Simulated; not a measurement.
# RbAu: further runs on the relaxed cell

This session takes RbAu and sets out to compute bands, density of states and charges, locate the band edges and the effective masses, compare with the cell as listed, compute the optical spectrum and fit an equation of state.

Program: an electronic-structure code. Level of theory: DFT PBE, scalar-relativistic, plane waves, PAW. These are calculated values, not measurements.

2 further runs of the same task are left out: 1 that didn't finish, 1 set aside as unsound or not needed.

**1. Starting point**

Symmetry: Pm-3m, No. 221, cubic system. Conventional cell: a = 4.195 Å, b = 4.195 Å, c = 4.195 Å, α = 90.00°, β = 90.00°, γ = 90.00°. Rb (site symmetry m-3m) has 8 Au at 3.63 Å as nearest neighbours. Au (site symmetry m-3m) has 8 Rb at 3.63 Å as nearest neighbours.

Structure file:

```
Rb Au
1.0
     4.19523    0.00000    0.00000
     0.00000    4.19523    0.00000
     0.00000    0.00000    4.19523
Rb Au
1 1
Direct
  0.50000 0.50000 0.50000
  0.00000 0.00000 0.00000
```

This cell was relaxed beforehand with the same method: volume 36.92 Å³/atom, gap on the mesh 0.41 eV.

**2. Static run: bands, density of states and charges**

File input.yaml:

```yaml
crystal:
  lattice:
    - [4.1952331653, 0.0, 0.0]
    - [0.0, 4.1952331653, 0.0]
    - [0.0, 0.0, 4.1952331653]
  atoms:
    - { symbol: Rb, position: [0.5, 0.5, 0.5] }
    - { symbol: Au, position: [0.0, 0.0, 0.0] }
basis:
  ecutwfc: 420
kpoints:
  mp_grid: { grid: [10, 10, 10] }
  band_path:
    path:
      - [[0.0, 0.0, 0.0], [0.0, 0.5, 0.0], [0.5, 0.5, 0.0], [0.0, 0.0, 0.0], [0.5, 0.5, 0.5], [0.0, 0.5, 0.0]]
      - [[0.5, 0.5, 0.5], [0.5, 0.5, 0.0]]
    npoints: 14
hamiltonian:
  xc: pbe
scf:
  occupations: { method: gaussian, width: 0.01 }
  n_extra_bands: 6
output:
  forces: true
  stress: true
  eigenvalues: true
  populations: true
  dos: { projected: true, de: 0.02, nscf_kmesh: { grid: [15, 15, 15] } }
  bader: true
```

Command:

```sh
dft run input.yaml --threads 1 --pin off --max-ram 2560MiB --backend cpu --events-out ev --progress --plain --runs-dir out
```

Output:

```text
Warning: RAYON_NUM_THREADS=1 ignored (pool sized by the plan → 1); use --threads N
scf.n_extra_bands = 6 over 14 filled bands (N_el = 28.0): the run solves 20 bands
Engine: dft, aarch64-unknown-linux-gnu
Pseudopotentials: kind: paw
Pseudopotential: Rb, paw, valence charge 9, recommended cutoff 420 eV (normal), Rb.paw
Pseudopotential: Au, paw, valence charge 19, recommended cutoff 420 eV (normal), Au.paw
Functional definition: PBE
  parameter kappa = 0.804
  parameter beta = 0.06672455060314922
  exchange = pbe_x(kappa = kappa, mu = beta*pi^2/3)
  correlation = pbe_c(beta = beta)
Crystal: 2 atoms, lattice volume = 73.836 Å³
Basis set: ecut = 420 eV, 1419 PW (Γ), exchange–correlation on 60×60×60 points (8 copies of the dense FFT grid, shifted against one another)
Bands: 20, of which v1, the nominal top of the filled ones, is band 14 counted from 1 (13 counted from 0)
Symmetry: 48 space group operations
Space group: Pm-3m (ITA 221), of the structure as read, at distance tolerance 4.2e-5 Å
k-points: 56 of 1000
Non-local potential: Rb, projectors of the file, l = 0: 3, l = 1: 2, l = 2: 2
Non-local potential: Au, projectors of the file, l = 0: 3, l = 1: 2, l = 2: 2, l = 3: 1
PAW form: soft (Blöchl's): semilocal exchange-correlation on the pseudo side does not see the compensation charge
PAW one-centre angular grid: Rb, 110 points (default); XC on 64 Gauss nodes
PAW one-centre angular grid: Au, 590 points (default); XC on 64 Gauss nodes
Initial density: superposition of atomic densities (neutral atoms: chi_scale 0, normalization atom), corrected by the library's trained network
Initial wavefunctions: pseudopotential atomic-orbital guess
Functional: x = pbe(κ = 0.804, μ = 0.2195149727645171), c = pbe(β = 0.06672455060314922)
SCF iter   1: F=—  HF=-16417.217860 eV  |F-HF|=—  |Δ(HF+E_count)|=         —  Δρ=1.07e-3  dr2=1.28e-3  ethr=1.77e-3  ⟨swp⟩=6.2  Hψ=5834  notcnv=0
preconditioner: auto → Resta (q_TF=auto, 2.321 Å⁻¹)  ε∞=4.0  [insulator: Δε(μ)=0.423 eV  Ē_g=10.574 eV  σ=0.010 eV  W_gap=1.00  n_scr=18 (ndim 8)  ℏωp=18.3 eV  f_vac=0.025  D(μ)=0.00/eV (n_scr^D=0)  ε∞_Penn≈4.0]
SCF iter   2: F=—  HF=-16417.219570 eV  |F-HF|=—  |Δ(HF+E_count)|=   1.71e-3  Δρ=3.90e-4  dr2=6.42e-5  ethr=4.58e-6  ⟨swp⟩=3.2  Hψ=2973  notcnv=0  defer=94
SCF iter   3: F=—  HF=-16417.219683 eV  |F-HF|=—  |Δ(HF+E_count)|=   1.13e-4  Δρ=1.94e-4  dr2=1.20e-5  ethr=2.29e-7  ⟨swp⟩=2.2  Hψ=1650  notcnv=0  defer=94
SCF iter   4: F=—  HF=-16417.219784 eV  |F-HF|=—  |Δ(HF+E_count)|=   1.02e-4  Δρ=3.48e-5  dr2=8.02e-7  ethr=4.29e-8  ⟨swp⟩=2.0  Hψ=2052  notcnv=0  defer=94
iter 5 did not close the SCF: its close was put off for the readings that it lacked (scf_convergence_deferred on its scf_iter line)
SCF iter   5: F=-16417.219787 eV  HF=-16417.219787 eV  |F-HF|=5.41e-8  |Δ(HF+E_count)|=   2.61e-6  Δρ=7.58e-6  dr2=4.20e-8  ethr=2.86e-9  ⟨swp⟩=2.0  Hψ=1530  notcnv=0  defer=94
SCF iter   6: F=-16417.219787 eV  HF=-16417.219787 eV  |F-HF|=1.49e-10  |Δ(HF+E_count)|=   6.68e-8  Δρ=1.99e-6  dr2=3.46e-9  ethr=1.50e-10  ⟨swp⟩=7.3  Hψ=4899  notcnv=0
SCF 1 converged in 6 iterations: F = -16417.219787 eV  dr2 = 3.46e-9
NSCF: frozen V_eff on 86 k-points
NSCF: frozen V_eff on 120 k-points
SCF converged after 6 iterations
Free energy (F): -16417.219787 eV
Harris-Foulkes:  -16417.219787 eV  (|F-HF|=1.49e-10)
Internal energy: -16417.219787 eV  (E = F + TS)
E sigma→0 (E₀):  -16417.219787 eV
Fermi energy:    6.684144 eV
--- Per-component energies (eV) ---
  E_band       = -507.299766
  E_kinetic    = 800.864877
  E_local      = -3572.952670  (includes V_loc(G=0)·N_el)
  E_nonlocal   = 246.357718
  E_hartree    = 1415.737823
  E_xc         = -358.755519
  E_vxc        = -411.983412  (∫ρ·V_xc dr)
  E_paw        = -12325.536569  (= ΣΔE_a)
  E_vpaw       = -401.066503  (= ΣTr[D̂ρ^β])
  E_aug_tail   = 0.001415  (compensation charges beyond the density's cutoff)
  E_ewald      = -2622.936862
  E_smearing   = -0.000000  (= −TS)
  E_closure    = -0.000000  (closes the sum)
  Σ components = -16417.219787   (vs F -16417.219787, Δ=0.00e0)
--- Forces (eV/Å), atoms counted from 1 ---
  atom   1  Rb     0.00000000    -0.00000000     0.00000000
  atom   2  Au    -0.00000000    -0.00000000    -0.00000000
  max |Σ_I F_I| component: 2.37e-30 eV/Å
--- Stress (GPa, compression-positive) ---
       -0.000317      -0.000000       0.000000
       -0.000000      -0.000317       0.000000
        0.000000       0.000000      -0.000317
  P = ⅓ Tr σ = -0.0003 GPa (-0.003 kbar)
--- Band table (eV; the first three rows and the last of 56) ---
  k-point 0: bands = ["-97.3469", "-48.8023", "-48.8023", "-48.8023", "-20.5556", "-4.5482", "-4.5482", "-4.5482", "2.8506", "3.6997", "3.6997", "4.1273", "4.1273", "4.1273", "11.2008", "11.2008", "12.6474", "12.6474", "12.6474", "14.7145"]
  k-point 1: bands = ["-97.3469", "-48.8024", "-48.8023", "-48.8023", "-20.5541", "-4.5829", "-4.5460", "-4.5460", "2.9615", "3.7076", "3.7350", "4.1209", "4.1209", "4.1302", "10.8163", "11.2035", "12.4780", "12.4780", "12.4819", "15.1075"]
  k-point 2: bands = ["-97.3469", "-48.8025", "-48.8023", "-48.8023", "-20.5500", "-4.6716", "-4.5403", "-4.5403", "3.2666", "3.7285", "3.8444", "4.1045", "4.1045", "4.1378", "9.7346", "11.2107", "12.1107", "12.1107", "12.7953", "15.0692"]
  k-point 55: bands = ["-97.3469", "-48.8028", "-48.8028", "-48.8028", "-20.5091", "-4.7754", "-4.7754", "-4.7754", "3.9573", "3.9573", "3.9573", "4.3561", "4.3561", "6.4812", "8.3228", "8.3228", "8.3228", "14.3323", "14.3323", "14.3323"]
--- Löwdin populations: 2 sites ---
  site symbol       q [e]
     0     Rb      8.3770
     1     Au     19.5580
  spilling = 0.002320 (of n_electrons = 28.000000)
--- Bader charges: 2 sites ---
  site symbol  charge [e]  shift [e]
     0     Rb      0.7704     0.0000
     1     Au     -0.7704     0.0000
  estimated error of the sums over rays = 5.7e-5 e
```

Wall time 21 s (1 thread of an Arm CPU, shared host); peak memory 0.37 GiB.

Site by site:

```csv
atom,Löwdin electrons,Bader charge (e),Bader volume (Å³)
Rb1,8.38,+0.77,28.8
Au2,19.56,-0.77,45.0
```

bands.tsv at the labelled points (eV, zero at the valence-band top; the bands nearest the gap):

```
point  band 11  band 12  band 13  band 14  band 15  band 16  band 17  band 18
    Γ    -2.78    -2.35    -2.35    -2.35     4.72     4.72     6.17     6.17
    X    -2.42    -2.42    -2.32    -1.49     0.41     4.75     4.92     4.92
    M    -2.51    -2.51    -2.14    -1.20     2.60     2.60     4.57     7.30
    Γ    -2.78    -2.35    -2.35    -2.35     4.72     4.72     6.17     6.17
    R    -2.52    -2.12    -2.12     0.00     1.84     1.84     1.84     7.85
    X    -2.42    -2.42    -2.32    -1.49     0.41     4.75     4.92     4.92
    R    -2.52    -2.12    -2.12     0.00     1.84     1.84     1.84     7.85
    M    -2.51    -2.51    -2.14    -1.20     2.60     2.60     4.57     7.30
```

Highest filled and lowest empty level along the path:

```
distance (1/Å)  highest filled (eV)  lowest empty (eV)
          0.00                -2.35               4.72
          0.21                -2.35               3.92
          0.43                -2.33               2.19
          0.64                -1.70               0.70
          0.86                -1.49               0.49
          1.07                -1.46               1.08
          1.28                -1.33               2.00
          1.50                -1.20               2.60
          1.80                -1.56               2.23
          2.10                -2.35               3.03
          2.41                -2.35               4.51
          2.74                -2.35               4.51
          3.11                -2.27               3.61
          3.48                -1.12               2.44
          3.85                 0.00               1.84
          4.16                -0.83               2.00
          4.46                -1.39               1.50
          4.76                -1.49               0.57
          4.97                -0.05               1.85
          5.18                -0.67               2.04
          5.39                -1.07               2.37
          5.61                -1.20               2.59
```

States per cell in windows of 1 eV, from dos.tsv and pdos.tsv (zero at the valence-band top):

| from | to | total | Rb 5s | Au 6s | Au 5d |
| --- | --- | --- | --- | --- | --- |
| -3 | -2 | 10.40 | 0.18 | 0.46 | 9.67 |
| -2 | -1 | 1.34 | 0.10 | 0.95 | 0.25 |
| -1 | 0 | 0.12 | 0.00 | 0.11 | 0.00 |
| 0 | 1 | 0.10 | 0.08 | 0.01 | 0.00 |
| 1 | 2 | 0.70 | 0.45 | 0.06 | 0.01 |
| 2 | 3 | 1.64 | 0.46 | 0.10 | 0.01 |
| 3 | 4 | 1.14 | 0.07 | 0.04 | 0.01 |
| 4 | 5 | 1.39 | 0.08 | 0.03 | 0.01 |
| 5 | 6 | 2.62 | 0.05 | 0.02 | 0.01 |

Below -3 eV lie 16 or so more states.

**3. Seeking the band edges over the whole zone**

File input.yaml:

```yaml
crystal:
  lattice:
    - [4.1952331653, 0.0, 0.0]
    - [0.0, 4.1952331653, 0.0]
    - [0.0, 0.0, 4.1952331653]
  atoms:
    - { symbol: Rb, position: [0.5, 0.5, 0.5] }
    - { symbol: Au, position: [0.0, 0.0, 0.0] }
basis:
  ecutwfc: 420
kpoints:
  mp_grid: { grid: [10, 10, 10] }
  band_path: { path: [VBM, CBM], npoints: 2 }
hamiltonian:
  xc: pbe
scf:
  occupations: { method: gaussian, width: 0.01 }
output:
  forces: false
  stress: false
  eigenvalues: true
checkpoint:
  read: start.run
  write: ck
  compress: false
  write_wavefunctions: false
  write_every: 100000
```

Command:

```sh
dft run input.yaml --threads 1 --pin off --max-ram 2560MiB --backend cpu --events-out ev --progress --plain --runs-dir out
```

Output (excerpt; [...] marks lines left out):

```text
Warning: checkpoint.read: basis.xc_grid differs: saved 2, current 1 (points along each axis for each point of the dense box; where the key is left out runs that use forces, runs that use the stress, dielectric runs by a finite field, finite-displacement phonons, runs of [...]
Warning: RAYON_NUM_THREADS=1 ignored (pool sized by the plan → 1); use --threads N
[...]
[... 4 set-up lines as earlier in the session ...]
[...]
NSCF: frozen V_eff on 20 k-points
NSCF: frozen V_eff on 20 k-points
NSCF: frozen V_eff on 5 k-points
NSCF: frozen V_eff on 8 k-points
NSCF: frozen V_eff on 8 k-points
NSCF: frozen V_eff on 8 k-points
NSCF: frozen V_eff on 8 k-points
NSCF: frozen V_eff on 8 k-points
NSCF: frozen V_eff on 3 k-points
SCF converged after 2 iterations
Free energy (F): -16417.219791 eV
[...]
E sigma→0 (E₀):  -16417.219791 eV
Fermi energy:    6.684133 eV
[...]
--- Band table (eV; the first three rows and the last of 56) ---
  k-point 0: bands = ["-97.3470", "-48.8024", "-48.8024", "-48.8024", "-20.5556", "-4.5482", "-4.5482", "-4.5482", "2.8506", "3.6996", "3.6996", "4.1273", "4.1273", "4.1273", "11.2008", "11.2008", "12.6474", "12.6474"]
[...]
```

It took 6.3 s on 1 thread of an Arm CPU, shared host; peak memory 0.33 GiB.

start.run is the saved state of the run that this one goes on from.

**4. Eigenvalues a small step from each edge**

File input.yaml:

```yaml
crystal:
  lattice:
    - [4.1952331653, 0.0, 0.0]
    - [0.0, 4.1952331653, 0.0]
    - [0.0, 0.0, 4.1952331653]
  atoms:
    - { symbol: Rb, position: [0.5, 0.5, 0.5] }
    - { symbol: Au, position: [0.0, 0.0, 0.0] }
basis:
  ecutwfc: 420
kpoints:
  mp_grid: { grid: [10, 10, 10] }
hamiltonian:
  xc: pbe
scf:
  occupations: { method: gaussian, width: 0.01 }
output:
  forces: false
  stress: false
  eigenvalues: true
  eigenstates:
    kpoints:
      - [0.5, 0.5, 0.5]
      - [0.513353842, 0.5, 0.5]
      - [0.486646158, 0.5, 0.5]
      - [0.5, 0.513353842, 0.5]
      - [0.5, 0.486646158, 0.5]
      - [0.5, 0.5, 0.513353842]
      - [0.5, 0.5, 0.486646158]
      - [0.509442592, 0.509442592, 0.5]
      - [0.490557408, 0.490557408, 0.5]
      - [0.509442592, 0.5, 0.509442592]
      - [0.490557408, 0.5, 0.490557408]
      - [0.5, 0.509442592, 0.509442592]
      - [0.5, 0.490557408, 0.490557408]
      - [0.507709844, 0.507709844, 0.507709844]
      - [0.492290156, 0.492290156, 0.492290156]
      - [0.0, 0.0, 0.5]
      - [0.013353842, 0.0, 0.5]
      - [-0.013353842, 0.0, 0.5]
      - [0.0, 0.013353842, 0.5]
      - [0.0, -0.013353842, 0.5]
      - [0.0, 0.0, 0.513353842]
      - [0.0, 0.0, 0.486646158]
      - [0.009442592, 0.009442592, 0.5]
      - [-0.009442592, -0.009442592, 0.5]
      - [0.009442592, 0.0, 0.509442592]
      - [-0.009442592, 0.0, 0.490557408]
      - [0.0, 0.009442592, 0.509442592]
      - [0.0, -0.009442592, 0.490557408]
      - [0.007709844, 0.007709844, 0.507709844]
      - [-0.007709844, -0.007709844, 0.492290156]
    e_range: [-1.906208, 1.906208]
checkpoint:
  read: start.run
  write: ck
  compress: false
  write_wavefunctions: false
  write_every: 100000
```

Command:

```sh
dft run input.yaml --threads 1 --pin off --max-ram 2560MiB --backend cpu --events-out ev --progress --plain --runs-dir out
```

Output (excerpt; [...] marks lines left out):

```text
Warning: checkpoint.read: basis.xc_grid differs: saved 2, current 1 (points along each axis for each point of the dense box; where the key is left out runs that use forces, runs that use the stress, dielectric runs by a finite field, finite-displacement phonons, runs of [...]
Warning: RAYON_NUM_THREADS=1 ignored (pool sized by the plan → 1); use --threads N
[...]
[... 4 set-up lines as earlier in the session ...]
[...]
SCF iter   2: F=-16417.219791 eV  HF=-16417.219791 eV  |F-HF|=4.73e-10  |Δ(HF+E_count)|=   1.36e-8  Δρ=9.61e-7  dr2=8.49e-10  ethr=1.78e-11  ⟨swp⟩=5.7  Hψ=3950  notcnv=0
[...]
NSCF: frozen V_eff on 30 k-points
SCF converged after 2 iterations
Free energy (F): -16417.219791 eV
[...]
E sigma→0 (E₀):  -16417.219791 eV
Fermi energy:    6.684133 eV
[...]
--- Band table (eV; the first three rows and the last of 56) ---
  k-point 0: bands = ["-97.3470", "-48.8024", "-48.8024", "-48.8024", "-20.5556", "-4.5482", "-4.5482", "-4.5482", "2.8506", "3.6996", "3.6996", "4.1273", "4.1273", "4.1273", "11.2008", "11.2008", "12.6474", "12.6474"]
[...]
```

Run time: 4.9 s. Hardware: 1 thread of an Arm CPU, shared host; peak memory 0.33 GiB.

The search puts the valence top at k = (0.500, 0.500, 0.500) and the conduction bottom at (0.000, 0.000, 0.500), 0.41 eV apart.

Effective masses from the curvature, by central differences over 0.02 1/Å, in electron masses along Cartesian directions (n/a: flat, of the wrong sign, or not an extremum):

```csv
carrier,band,x,y,z,[110],[101],[011],[111]
hole,14,0.21,0.21,0.21,0.21,0.21,0.21,0.21
electron,15,0.53,0.53,0.13,0.53,0.21,0.21,0.26
```

Spin-orbit coupling is left out. 

**5. The cell as listed, for comparison**

File input.yaml:

```yaml
crystal:
  lattice:
    - [4.098, 0.0, 0.0]
    - [0.0, 4.098, 0.0]
    - [0.0, 0.0, 4.098]
  atoms:
    - { symbol: Rb, position: [0.5, 0.5, 0.5] }
    - { symbol: Au, position: [0.0, 0.0, 0.0] }
basis:
  ecutwfc: 420
kpoints:
  mp_grid: { grid: [10, 10, 10] }
hamiltonian:
  xc: pbe
scf:
  occupations: { method: gaussian, width: 0.01 }
output:
  forces: true
  stress: true
  eigenvalues: true
  populations: true
```

Command:

```sh
dft run input.yaml --threads 1 --pin off --max-ram 2560MiB --backend cpu --events-out ev --progress --plain --runs-dir out
```

Output (excerpt; [...] marks lines left out):

```text
[...]
SCF converged after 6 iterations
Free energy (F): -16417.205029 eV
[...]
E sigma→0 (E₀):  -16417.205029 eV
Fermi energy:    7.441772 eV
[...]
--- Forces (eV/Å), atoms counted from 1 ---
  atom   1  Rb     0.00000000     0.00000000     0.00000000
  atom   2  Au    -0.00000000     0.00000000     0.00000000
[...]
--- Stress (GPa, compression-positive) ---
        1.009367       0.000000       0.000000
[...]
        0.000000       0.000000       1.009367
  P = ⅓ Tr σ = 1.0094 GPa (10.094 kbar)
--- Band table (eV; the first three rows and the last of 56) ---
  k-point 0: bands = ["-96.7186", "-48.1736", "-48.1736", "-48.1736", "-19.7387", "-3.7163", "-3.7163", "-3.7163", "3.3872", "4.2657", "4.2657", "4.7667", "4.7667", "4.7667", "11.9990", "11.9990", "13.6522", "13.6522"]
[...]
--- Löwdin populations: 2 sites ---
  site symbol       q [e]
     0     Rb      8.3861
     1     Au     19.5423
  spilling = 0.002558 (of n_electrons = 28.000000)
```

Run time: 4.8 s. Hardware: 1 thread of an Arm CPU, shared host; peak memory 0.35 GiB.

By site:

```csv
atom,Löwdin electrons
Rb1,8.39
Au2,19.54
```

(Continued in part 2 of 3.)
